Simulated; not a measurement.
# Ti2C: under pressure, part 4 of 4

This session takes Ti2C and sets out to follow cell and modes under pressure.

DFT LDA, scalar-relativistic, plane waves, PAW.

## (6) Phonons at Γ at 25 GPa

input.yaml

```yaml
crystal:
  lattice:
    - [1.4622741266, 0.8442443606, 4.473024205]
    - [-1.4622741266, 0.8442443606, 4.473024205]
    - [0.0, -1.6884887213, 4.473024205]
  atoms:
    - { symbol: Ti, position: [0.2506042492, 0.2506042492, 0.2506042492] }
    - { symbol: Ti, position: [0.7493957508, 0.7493957508, 0.7493957508] }
    - { symbol: C, position: [0.5, 0.5, 0.5] }
basis:
  ecutwfc: 420
kpoints:
  mp_grid: { grid: [18, 18, 18] }
hamiltonian:
  xc: lda
scf:
  occupations: { method: fermi_dirac, width: 0.15 }
output:
  eigenvalues: true
phonons:
  method: dfpt
  eigenvectors: true
```

Command:

```bash
> dft run input.yaml --threads 1 --pin off --max-ram 3072MiB --backend cpu --events-out ev --progress --plain --runs-dir out
```

The log of the run:

```text
Warning: RAYON_NUM_THREADS=1 ignored (pool sized by the plan → 1); use --threads N
Engine: dft, x86_64-unknown-linux-gnu
Pseudopotentials: kind: paw
Pseudopotential: Ti, paw, valence charge 12, recommended cutoff 420 eV (normal), Ti.paw
Pseudopotential: C, paw, valence charge 4, recommended cutoff 420 eV (normal), C.paw
Functional definition: SPW92
  exchange = slater_x
  correlation = pw_c
Crystal: 3 atoms, lattice volume = 33.132 Å³
Basis set: ecut = 420 eV, 645 PW (Γ), exchange–correlation on 64×64×64 points (8 copies of the dense FFT grid, shifted against one another)
Bands: 18, of which v1, the nominal top of the filled ones, is band 14 counted from 1 (13 counted from 0)
Symmetry: 12 space group operations
k-points: 1550 of 5832 (irreducible under 2 space group operations, time reversal used)
Non-local potential: Ti, projectors of the file, l = 0: 3, l = 1: 2, l = 2: 3, l = 3: 1
Non-local potential: C, projectors of the file, l = 0: 2, l = 1: 2, l = 2: 1
PAW form: soft (Blöchl's): semilocal exchange-correlation on the pseudo side does not see the compensation charge
PAW frozen core: Ti, regenerated for the run's functional, and the local potential with it (the file was generated under x = pbe(κ = 0.804, μ = 0.2195149727645171), c = pbe(β = 0.06672455060314922))
PAW frozen core: C, regenerated for the run's functional, and the local potential with it (the file was generated under x = pbe(κ = 0.804, μ = 0.2195149727645171), c = pbe(β = 0.06672455060314922))
PAW one-centre angular grid: Ti, 590 points (default); XC on 64 Gauss nodes
PAW one-centre angular grid: C, 110 points (default); XC on 64 Gauss nodes
Initial density: superposition of atomic densities (neutral atoms: chi_scale 0, normalization atom), corrected by the library's trained network
Initial wavefunctions: pseudopotential atomic-orbital guess
Functional: x = slater, c = lda
SCF iter   1: F=—  HF=-5145.496296 eV  |F-HF|=—  |Δ(HF+E_count)|=         —  Δρ=8.77e-3  dr2=1.17e-2  ethr=1.77e-3  ⟨swp⟩=4.2  Hψ=116100  notcnv=0
preconditioner: auto → Kerker (q_TF=auto, 2.653 Å⁻¹)  [metal: Δε(μ)=0.008 eV  Ē_g=5.853 eV  σ=0.150 eV  W_gap=0.01  n_scr=14 (ndim 8)  ℏωp=22.3 eV  f_vac=0.000  D(μ)=1.38/eV (n_scr^D=14)]
SCF iter   2: F=—  HF=-5145.493295 eV  |F-HF|=—  |Δ(HF+E_count)|=   3.00e-3  Δρ=4.68e-3  dr2=3.78e-3  ethr=4.18e-5  ⟨swp⟩=1.0  Hψ=40528  notcnv=0
SCF iter   3: F=—  HF=-5145.492491 eV  |F-HF|=—  |Δ(HF+E_count)|=   8.04e-4  Δρ=9.71e-4  dr2=2.75e-4  ethr=1.35e-5  ⟨swp⟩=2.0  Hψ=38047  notcnv=0
SCF iter   4: F=—  HF=-5145.492431 eV  |F-HF|=—  |Δ(HF+E_count)|=   5.94e-5  Δρ=2.10e-4  dr2=1.58e-5  ethr=9.84e-7  ⟨swp⟩=2.2  Hψ=34223  notcnv=0
SCF iter   5: F=—  HF=-5145.492427 eV  |F-HF|=—  |Δ(HF+E_count)|=   4.28e-6  Δρ=5.88e-5  dr2=1.48e-6  ethr=5.65e-8  ⟨swp⟩=2.2  Hψ=39575  notcnv=0
SCF iter   6: F=—  HF=-5145.492426 eV  |F-HF|=—  |Δ(HF+E_count)|=   6.31e-7  Δρ=1.38e-5  dr2=5.81e-8  ethr=5.27e-9  ⟨swp⟩=2.3  Hψ=42461  notcnv=0
SCF iter   7: F=—  HF=-5145.492426 eV  |F-HF|=—  |Δ(HF+E_count)|=   1.63e-8  Δρ=3.01e-6  dr2=2.49e-9  ethr=2.08e-10  ⟨swp⟩=2.8  Hψ=46194  notcnv=0
SCF iter   8: F=—  HF=-5145.492426 eV  |F-HF|=—  |Δ(HF+E_count)|=  4.17e-10  Δρ=8.04e-7  dr2=2.03e-10  ethr=8.88e-12  ⟨swp⟩=2.9  Hψ=51896  notcnv=0
SCF iter   9: F=-5145.492426 eV  HF=-5145.492426 eV  |F-HF|=9.09e-13  |Δ(HF+E_count)|=  5.18e-11  Δρ=1.37e-7  dr2=5.66e-12  ethr=1.00e-12  ⟨swp⟩=3.8  Hψ=121468  notcnv=0
SCF 1 converged in 9 iterations: F = -5145.492426 eV  dr2 = 5.66e-12
DFPT response loops at Γ: preconditioner auto → Kerker (q_TF=auto, 2.653 Å⁻¹) (partly filled bands, converged f_vac=0.000); β = 1.00, the filter's whole step (`scf.mixing.beta` (0.50) is not read by the response loops under this deck's `scf.mixing.preconditioner`; to damp them name `kerker` or `kerker_dos`, under which they read `scf.mixing.beta`, and type it under 1.00, their step now; both keys bind the ground state too); Broyden in place of MSR1
the response loops of the zone centre start from zero, take more passes and end by a threshold: the memory limit or budget leaves too little room for the subspace of the ground state's own states beside the solves, or none could be made (phonons.method)
```

It took 5 min on 1 thread of AMD EPYC 7R43 (Zen 3), shared host.

The run hit its time limit, so its numbers aren't used.

## (7) Elastic constants at 25 GPa

input.yaml, as its differences from that of step 6:

```diff
@@ -18,5 +18,8 @@
 output:
+  forces: true
+  stress: true
   eigenvalues: true
-phonons:
-  method: dfpt
-  eigenvectors: true
+elastic:
+  mode: relaxed_ion
+  amplitude: 0.005
+  stencil: two_point
```

Command:

```bash
> dft run input.yaml --threads 1 --pin off --max-ram 3072MiB --backend cpu --events-out ev --progress --plain --runs-dir out
```

The log of the run:

```text
Warning: RAYON_NUM_THREADS=1 ignored (pool sized by the plan → 1); use --threads N
band count auto-derived: 20 (N_el = 28.0; filled up to band 14; 18 by the electrons, moments and atoms)
[... 7 set-up lines as earlier in the session ...]
Crystal: 3 atoms, lattice volume = 33.132 Å³
Basis set: ecut = 420 eV, 645 PW (Γ)
Bands: 20, of which v1, the nominal top of the filled ones, is band 14 counted from 1 (13 counted from 0)
[... 1 set-up line as earlier in the session ...]
Space group: R-3m (ITA 166), of the structure as read, at distance tolerance 3.2e-5 Å
k-points: 580 of 5832
[... 10 set-up lines as earlier in the session ...]
SCF iter   1: F=—  HF=-5145.496353 eV  |F-HF|=—  |Δ(HF+E_count)|=         —  Δρ=8.78e-3  dr2=1.17e-2  ethr=1.77e-3  ⟨swp⟩=4.6  Hψ=49621  notcnv=0
preconditioner: auto → Kerker (q_TF=auto, 2.653 Å⁻¹)  [metal: Δε(μ)=0.008 eV  Ē_g=6.560 eV  σ=0.150 eV  W_gap=0.01  n_scr=14 (ndim 8)  ℏωp=22.3 eV  f_vac=0.000  D(μ)=1.38/eV (n_scr^D=14)]
SCF iter   2: F=—  HF=-5145.493300 eV  |F-HF|=—  |Δ(HF+E_count)|=   3.05e-3  Δρ=4.68e-3  dr2=3.79e-3  ethr=4.19e-5  ⟨swp⟩=1.0  Hψ=16241  notcnv=0
SCF iter   3: F=—  HF=-5145.492488 eV  |F-HF|=—  |Δ(HF+E_count)|=   8.12e-4  Δρ=9.37e-4  dr2=2.57e-4  ethr=1.35e-5  ⟨swp⟩=2.0  Hψ=15119  notcnv=0
SCF iter   4: F=—  HF=-5145.492431 eV  |F-HF|=—  |Δ(HF+E_count)|=   5.69e-5  Δρ=1.76e-4  dr2=1.18e-5  ethr=9.17e-7  ⟨swp⟩=2.0  Hψ=12657  notcnv=0
SCF iter   5: F=—  HF=-5145.492427 eV  |F-HF|=—  |Δ(HF+E_count)|=   4.02e-6  Δρ=4.39e-5  dr2=8.87e-7  ethr=4.20e-8  ⟨swp⟩=2.0  Hψ=14371  notcnv=0
SCF iter   6: F=—  HF=-5145.492427 eV  |F-HF|=—  |Δ(HF+E_count)|=   1.17e-7  Δρ=1.17e-5  dr2=3.45e-8  ethr=3.17e-9  ⟨swp⟩=2.0  Hψ=14763  notcnv=0
SCF iter   7: F=—  HF=-5145.492427 eV  |F-HF|=—  |Δ(HF+E_count)|=   1.20e-8  Δρ=2.75e-6  dr2=2.03e-9  ethr=1.23e-10  ⟨swp⟩=2.0  Hψ=18358  notcnv=0
SCF iter   8: F=—  HF=-5145.492427 eV  |F-HF|=—  |Δ(HF+E_count)|=  4.54e-10  Δρ=8.25e-7  dr2=2.02e-10  ethr=7.25e-12  ⟨swp⟩=2.5  Hψ=19079  notcnv=0
SCF iter   9: F=—  HF=-5145.492427 eV  |F-HF|=—  |Δ(HF+E_count)|=  6.28e-11  Δρ=1.38e-7  dr2=5.46e-12  ethr=7.21e-13 (applied; sched 1.00e-12)  ⟨swp⟩=3.0  Hψ=22903  notcnv=0
SCF iter  10: F=—  HF=-5145.492427 eV  |F-HF|=—  |Δ(HF+E_count)|=    0.00e0  Δρ=2.03e-8  dr2=2.37e-13  ethr=1.95e-14 (applied; sched 1.00e-12)  ⟨swp⟩=2.5  Hψ=18018  notcnv=0
SCF iter  11: F=-5145.492427 eV  HF=-5145.492427 eV  |F-HF|=0.00e0  |Δ(HF+E_count)|=  9.09e-13  Δρ=4.72e-9  dr2=1.08e-14  ethr=1.00e-12  ⟨swp⟩=4.0  Hψ=32338  notcnv=0
SCF 1 converged in 11 iterations: F = -5145.492427 eV  dr2 = 1.08e-14
relax step   1: F+E_penalty+E_count = -5145.49242655 eV  Δ(F+E_penalty+E_count) = +0.000e0 eV  max|allowed force component| = 1.954e-4 eV/Å  Δτ_max = 0.0000 Å  (11 SCF iters, accepted)
[... 2 set-up lines as earlier in the session ...]
iter 1 solved again at ethr=1.13e-8 eV; its pass at ethr=3.10e-3 eV (dr2=3.17e-6 eV) is discarded
SCF iter   1: F=—  HF=-5145.492427 eV  |F-HF|=—  |Δ(HF+E_count)|=         —  Δρ=4.42e-5  dr2=1.28e-6  ethr=1.13e-8  ⟨swp⟩=2.1  Hψ=75873  notcnv=0
preconditioner: auto → Kerker (q_TF=auto, 2.653 Å⁻¹)  [metal: Δε(μ)=0.005 eV  Ē_g=6.540 eV  σ=0.150 eV  W_gap=0.01  n_scr=14 (ndim 8)  ℏωp=22.3 eV  f_vac=0.000  D(μ)=1.39/eV (n_scr^D=14)]
SCF iter   2: F=—  HF=-5145.492427 eV  |F-HF|=—  |Δ(HF+E_count)|=   2.47e-7  Δρ=1.91e-5  dr2=3.53e-7  ethr=4.58e-9  ⟨swp⟩=1.0  Hψ=11615  notcnv=0
SCF iter   3: F=—  HF=-5145.492427 eV  |F-HF|=—  |Δ(HF+E_count)|=   9.46e-8  Δρ=4.69e-6  dr2=2.88e-8  ethr=1.26e-9  ⟨swp⟩=2.3  Hψ=14857  notcnv=0
SCF iter   4: F=—  HF=-5145.492427 eV  |F-HF|=—  |Δ(HF+E_count)|=   7.07e-9  Δρ=1.57e-6  dr2=8.10e-10  ethr=1.03e-10  ⟨swp⟩=2.0  Hψ=14556  notcnv=0
SCF iter   5: F=—  HF=-5145.492427 eV  |F-HF|=—  |Δ(HF+E_count)|=  2.76e-10  Δρ=4.75e-7  dr2=7.36e-11  ethr=2.89e-12  ⟨swp⟩=2.0  Hψ=15073  notcnv=0
SCF iter   6: F=—  HF=-5145.492427 eV  |F-HF|=—  |Δ(HF+E_count)|=  2.18e-11  Δρ=9.35e-8  dr2=3.13e-12  ethr=2.63e-13 (applied; sched 1.00e-12)  ⟨swp⟩=2.3  Hψ=15775  notcnv=0
SCF iter   7: F=—  HF=-5145.492427 eV  |F-HF|=—  |Δ(HF+E_count)|=  9.09e-13  Δρ=2.40e-8  dr2=1.51e-13  ethr=1.12e-14 (applied; sched 1.00e-12)  ⟨swp⟩=2.0  Hψ=14822  notcnv=0
SCF iter   8: F=-5145.492427 eV  HF=-5145.492427 eV  |F-HF|=0.00e0  |Δ(HF+E_count)|=  9.09e-13  Δρ=4.58e-9  dr2=7.53e-15  ethr=1.00e-12  ⟨swp⟩=4.0  Hψ=31942  notcnv=0
SCF 2 converged in 8 iterations: F = -5145.492427 eV  dr2 = 7.53e-15
relax step   2: F+E_penalty+E_count = -5145.49242655 eV  Δ(F+E_penalty+E_count) = -1.267e-9 eV  max|allowed force component| = 6.932e-6 eV/Å  Δτ_max = 0.0000 Å  (8 SCF iters, accepted)
iter 1 solved again at ethr=2.36e-9 eV; its pass at ethr=3.10e-3 eV (dr2=6.60e-7 eV) is discarded
SCF iter   1: F=—  HF=-5145.492427 eV  |F-HF|=—  |Δ(HF+E_count)|=         —  Δρ=3.00e-7  dr2=4.28e-11  ethr=2.36e-9  ⟨swp⟩=2.9  Hψ=78247  notcnv=0
SCF iter   2: F=—  HF=-5145.492427 eV  |F-HF|=—  |Δ(HF+E_count)|=  1.18e-10  Δρ=1.97e-7  dr2=1.59e-11  ethr=1.53e-13 (applied; sched 1.00e-12)  ⟨swp⟩=2.8  Hψ=21978  notcnv=0
SCF iter   3: F=—  HF=-5145.492427 eV  |F-HF|=—  |Δ(HF+E_count)|=  1.82e-12  Δρ=1.13e-7  dr2=5.38e-12  ethr=5.68e-14 (applied; sched 1.00e-12)  ⟨swp⟩=1.7  Hψ=12144  notcnv=0
SCF iter   4: F=—  HF=-5145.492427 eV  |F-HF|=—  |Δ(HF+E_count)|=  9.09e-13  Δρ=5.46e-8  dr2=1.39e-12  ethr=1.92e-14 (applied; sched 1.00e-12)  ⟨swp⟩=1.8  Hψ=12280  notcnv=0
SCF iter   5: F=—  HF=-5145.492427 eV  |F-HF|=—  |Δ(HF+E_count)|=  9.09e-13  Δρ=3.95e-8  dr2=7.36e-13  ethr=4.97e-15 (applied; sched 1.00e-12)  ⟨swp⟩=1.0  Hψ=11600  notcnv=0
SCF iter   6: F=—  HF=-5145.492427 eV  |F-HF|=—  |Δ(HF+E_count)|=  9.09e-13  Δρ=2.80e-8  dr2=3.73e-13  ethr=2.63e-15 (applied; sched 1.00e-12)  ⟨swp⟩=1.0  Hψ=11600  notcnv=0
SCF iter   7: F=—  HF=-5145.492427 eV  |F-HF|=—  |Δ(HF+E_count)|=    0.00e0  Δρ=1.68e-8  dr2=1.34e-13  ethr=1.33e-15 (applied; sched 1.00e-12)  ⟨swp⟩=1.2  Hψ=11746  notcnv=0
iter 8 did not close the SCF: its close was put off for the readings that it lacked (scf_convergence_deferred on its scf_iter line)
SCF iter   8: F=-5145.492427 eV  HF=-5145.492427 eV  |F-HF|=2.73e-12  |Δ(HF+E_count)|=  1.82e-12  Δρ=8.09e-9  dr2=3.10e-14  ethr=4.77e-16 (applied; sched 1.00e-12)  ⟨swp⟩=1.5  Hψ=12161  notcnv=0
iter 9 did not close the SCF: its close was put off for the readings that it lacked (scf_convergence_deferred on its scf_iter line)
SCF iter   9: F=-5145.492427 eV  HF=-5145.492427 eV  |F-HF|=1.82e-12  |Δ(HF+E_count)|=  1.82e-12  Δρ=4.15e-9  dr2=8.18e-15  ethr=3.57e-16 (applied; sched 1.00e-12)  ⟨swp⟩=1.0  Hψ=11600  notcnv=0
iter 10 did not close the SCF: its close was put off for the readings that it lacked (scf_convergence_deferred on its scf_iter line)
SCF iter  10: F=-5145.492427 eV  HF=-5145.492427 eV  |F-HF|=0.00e0  |Δ(HF+E_count)|=    0.00e0  Δρ=2.79e-10  dr2=3.54e-17  ethr=3.57e-16 (applied; sched 1.00e-12)  ⟨swp⟩=1.0  Hψ=11600  notcnv=0
iter 11 did not close the SCF: its close was put off for the readings that it lacked (scf_convergence_deferred on its scf_iter line)
SCF iter  11: F=-5145.492427 eV  HF=-5145.492427 eV  |F-HF|=0.00e0  |Δ(HF+E_count)|=    0.00e0  Δρ=5.44e-10  dr2=1.42e-16  ethr=3.57e-16 (applied; sched 1.00e-12)  ⟨swp⟩=1.0  Hψ=11600  notcnv=0  recentre
SCF iter  12: F=-5145.492427 eV  HF=-5145.492427 eV  |F-HF|=0.00e0  |Δ(HF+E_count)|=    0.00e0  Δρ=1.55e-10  dr2=1.12e-17  ethr=1.00e-12  ⟨swp⟩=1.9  Hψ=26661  notcnv=0
SCF 3 converged in 12 iterations: F = -5145.492427 eV  dr2 = 1.12e-17
Crystal: 3 atoms, lattice volume = 32.966 Å³
[... 1 set-up line as earlier in the session ...]
k-points: 1550 of 5832
iter 1 solved again at ethr=1.04e-4 eV; its pass at ethr=3.10e-3 eV (dr2=2.93e-2 eV) is discarded
SCF iter   1: F=—  HF=-5145.475818 eV  |F-HF|=—  |Δ(HF+E_count)|=         —  Δρ=1.20e-2  dr2=2.92e-2  ethr=1.04e-4  ⟨swp⟩=1.0  Hψ=175958  notcnv=0
preconditioner: auto → Kerker (q_TF=auto, 2.655 Å⁻¹)  [metal: Δε(μ)=0.004 eV  Ē_g=6.630 eV  σ=0.150 eV  W_gap=0.01  n_scr=10 (ndim 8)  ℏωp=22.4 eV  f_vac=0.000  D(μ)=1.36/eV (n_scr^D=14)]
SCF iter   2: F=—  HF=-5145.466889 eV  |F-HF|=—  |Δ(HF+E_count)|=   8.93e-3  Δρ=5.02e-3  dr2=4.88e-3  ethr=1.04e-4  ⟨swp⟩=2.2  Hψ=45621  notcnv=0
SCF iter   3: F=—  HF=-5145.465243 eV  |F-HF|=—  |Δ(HF+E_count)|=   1.65e-3  Δρ=7.74e-4  dr2=1.53e-4  ethr=1.74e-5  ⟨swp⟩=3.0  Hψ=58323  notcnv=0
SCF iter   4: F=—  HF=-5145.465224 eV  |F-HF|=—  |Δ(HF+E_count)|=   1.87e-5  Δρ=1.33e-4  dr2=5.34e-6  ethr=5.46e-7  ⟨swp⟩=2.2  Hψ=42581  notcnv=0
SCF iter   5: F=—  HF=-5145.465222 eV  |F-HF|=—  |Δ(HF+E_count)|=   2.52e-6  Δρ=2.70e-5  dr2=2.36e-7  ethr=1.91e-8  ⟨swp⟩=2.1  Hψ=37930  notcnv=0
SCF iter   6: F=—  HF=-5145.465222 eV  |F-HF|=—  |Δ(HF+E_count)|=   6.10e-8  Δρ=7.47e-6  dr2=1.49e-8  ethr=8.42e-10  ⟨swp⟩=2.7  Hψ=48753  notcnv=0
SCF iter   7: F=—  HF=-5145.465222 eV  |F-HF|=—  |Δ(HF+E_count)|=   4.13e-9  Δρ=1.62e-6  dr2=6.49e-10  ethr=5.31e-11  ⟨swp⟩=2.0  Hψ=48639  notcnv=0
SCF iter   8: F=—  HF=-5145.465222 eV  |F-HF|=—  |Δ(HF+E_count)|=  1.70e-10  Δρ=3.75e-7  dr2=2.64e-11  ethr=2.32e-12  ⟨swp⟩=2.0  Hψ=49329  notcnv=0
SCF iter   9: F=—  HF=-5145.465222 eV  |F-HF|=—  |Δ(HF+E_count)|=  3.64e-12  Δρ=4.90e-8  dr2=7.70e-13  ethr=9.44e-14 (applied; sched 1.00e-12)  ⟨swp⟩=2.2  Hψ=49687  notcnv=0
SCF iter  10: F=-5145.465222 eV  HF=-5145.465222 eV  |F-HF|=1.82e-12  |Δ(HF+E_count)|=  9.09e-13  Δρ=1.27e-8  dr2=5.25e-14  ethr=1.00e-12  ⟨swp⟩=4.0  Hψ=89263  notcnv=0
SCF 4 converged in 10 iterations: F = -5145.465222 eV  dr2 = 5.25e-14
relax step   1: F+E_penalty+E_count = -5145.46522164 eV  Δ(F+E_penalty+E_count) = +0.000e0 eV  max|allowed force component| = 4.670e-2 eV/Å  Δτ_max = 0.0000 Å  (10 SCF iters, accepted)
[... 1 set-up line as earlier in the session ...]
iter 1 solved again at ethr=9.04e-7 eV; its pass at ethr=3.10e-3 eV (dr2=2.53e-4 eV) is discarded
SCF iter   1: F=—  HF=-5145.465422 eV  |F-HF|=—  |Δ(HF+E_count)|=         —  Δρ=5.64e-4  dr2=2.12e-4  ethr=9.04e-7  ⟨swp⟩=1.0  Hψ=147116  notcnv=0
preconditioner: auto → Kerker (q_TF=auto, 2.655 Å⁻¹)  [metal: Δε(μ)=0.003 eV  Ē_g=6.558 eV  σ=0.150 eV  W_gap=0.01  n_scr=10 (ndim 8)  ℏωp=22.4 eV  f_vac=0.000  D(μ)=1.38/eV (n_scr^D=14)]
SCF iter   2: F=—  HF=-5145.465392 eV  |F-HF|=—  |Δ(HF+E_count)|=   2.98e-5  Δρ=2.67e-4  dr2=5.92e-5  ethr=7.57e-7  ⟨swp⟩=1.8  Hψ=33075  notcnv=0
SCF iter   3: F=—  HF=-5145.465378 eV  |F-HF|=—  |Δ(HF+E_count)|=   1.48e-5  Δρ=5.70e-5  dr2=3.68e-6  ethr=2.11e-7  ⟨swp⟩=2.0  Hψ=36852  notcnv=0
SCF iter   4: F=—  HF=-5145.465374 eV  |F-HF|=—  |Δ(HF+E_count)|=   3.52e-6  Δρ=1.63e-5  dr2=9.20e-8  ethr=1.31e-8  ⟨swp⟩=2.0  Hψ=38826  notcnv=0
SCF iter   5: F=—  HF=-5145.465374 eV  |F-HF|=—  |Δ(HF+E_count)|=   2.41e-7  Δρ=4.26e-6  dr2=4.95e-9  ethr=3.28e-10  ⟨swp⟩=2.9  Hψ=60729  notcnv=0
SCF iter   6: F=—  HF=-5145.465374 eV  |F-HF|=—  |Δ(HF+E_count)|=   1.43e-9  Δρ=8.46e-7  dr2=2.31e-10  ethr=1.77e-11  ⟨swp⟩=2.3  Hψ=42739  notcnv=0
SCF iter   7: F=—  HF=-5145.465374 eV  |F-HF|=—  |Δ(HF+E_count)|=  6.37e-11  Δρ=1.92e-7  dr2=9.29e-12  ethr=8.25e-13 (applied; sched 1.00e-12)  ⟨swp⟩=2.4  Hψ=45120  notcnv=0
SCF iter   8: F=—  HF=-5145.465374 eV  |F-HF|=—  |Δ(HF+E_count)|=  1.82e-12  Δρ=4.84e-8  dr2=6.70e-13  ethr=3.32e-14 (applied; sched 1.00e-12)  ⟨swp⟩=2.0  Hψ=47706  notcnv=0
SCF iter   9: F=-5145.465374 eV  HF=-5145.465374 eV  |F-HF|=0.00e0  |Δ(HF+E_count)|=    0.00e0  Δρ=8.52e-9  dr2=2.63e-14  ethr=1.00e-12  ⟨swp⟩=4.1  Hψ=91077  notcnv=0
SCF 5 converged in 9 iterations: F = -5145.465374 eV  dr2 = 2.63e-14
relax step   2: F+E_penalty+E_count = -5145.46537374 eV  Δ(F+E_penalty+E_count) = -1.521e-4 eV  max|allowed force component| = 1.235e-2 eV/Å  Δτ_max = 0.0022 Å  (9 SCF iters, accepted)
SCF iter   1: F=—  HF=-5145.465384 eV  |F-HF|=—  |Δ(HF+E_count)|=         —  Δρ=1.02e-4  dr2=1.60e-6  ethr=7.27e-7  ⟨swp⟩=6.3  Hψ=108326  notcnv=0
preconditioner: auto → Kerker (q_TF=auto, 2.655 Å⁻¹)  [metal: Δε(μ)=0.004 eV  Ē_g=6.561 eV  σ=0.150 eV  W_gap=0.01  n_scr=10 (ndim 8)  ℏωp=22.4 eV  f_vac=0.000  D(μ)=1.38/eV (n_scr^D=14)]
SCF iter   2: F=—  HF=-5145.465383 eV  |F-HF|=—  |Δ(HF+E_count)|=   6.28e-7  Δρ=5.40e-5  dr2=4.97e-7  ethr=5.72e-9  ⟨swp⟩=1.3  Hψ=44088  notcnv=0
SCF iter   3: F=—  HF=-5145.465383 eV  |F-HF|=—  |Δ(HF+E_count)|=   1.82e-7  Δρ=6.29e-6  dr2=9.67e-9  ethr=1.78e-9  ⟨swp⟩=2.9  Hψ=50292  notcnv=0
Step cancelled. What follows is not a result of the run: it is the report of the last solve that finished, which converged after 9 SCF iterations.
Free energy (F): -5145.465374 eV
Harris-Foulkes:  -5145.465374 eV  (|F-HF|=0.00e0)
Internal energy: -5145.358543 eV  (E = F + TS)
E sigma→0 (E₀):  -5145.411958 eV
Entropy (-TS):   -0.106831 eV (-35.610 meV/atom)
Fermi energy:    15.996002 eV
--- Per-component energies (eV) ---
  E_band       = -206.906774
  E_kinetic    = 649.085907
  E_local      = -1499.599419  (includes V_loc(G=0)·N_el)
  E_nonlocal   = 50.361977
  E_hartree    = 627.737379
  E_xc         = -247.248600
  E_vxc        = -310.739710  (∫ρ·V_xc dr)
  E_paw        = -2090.196045  (= ΣΔE_a)
  E_vpaw       = -351.490471  (= ΣTr[D̂ρ^β])
  E_aug_tail   = 0.000184  (compensation charges beyond the density's cutoff)
  E_ewald      = -2636.214658
  E_core_change = 0.714733  (= ΣΔE_core)
  E_smearing   = -0.106831  (= −TS)
  E_closure    = 0.000000  (closes the sum)
  Σ components = -5145.465374   (vs F -5145.465374, Δ=0.00e0)
--- Forces (eV/Å), atoms counted from 1 ---
  atom   1  Ti     0.00000000     0.01234502    -0.00071607
  atom   2  Ti     0.00000000    -0.01234502     0.00071607
  atom   3  C      0.00000000     0.00000000     0.00000000
  max |Σ_I F_I| component: 1.73e-18 eV/Å
End of that report.
Error: SIGTERM received: cancelled by the caller after 3 completed SCF iterations
```

Wall time 4.5 min (1 thread of AMD EPYC 7R43 (Zen 3), shared host).

Time ran out before the run ended; nothing from it is used below.

## (8) The pressures side by side

– marks what wasn't computed in this session; modes, where two pressures or more have them, stand by rank, without the LO field. With fixed occupations a gap that closes under pressure can go unseen.

|  | 0 GPa | 8 GPa | 25 GPa |
| --- | --- | --- | --- |
| volume (Å³/atom) | 12.52 | 11.94 | 11.04 |
| gap on the mesh (eV) | 0.00 | 0.00 | 0.00 |

## (9) Outcome

What follows sums up all 4 parts.

| quantity | value |
| --- | --- |
| volume at 25 GPa | 0.882 of that at rest |

In words: 4 runs did not end normally (timeout), so the aim is met only in part. At 25 GPa the volume is 11.8 % smaller. Other phases may be more stable at such pressures.
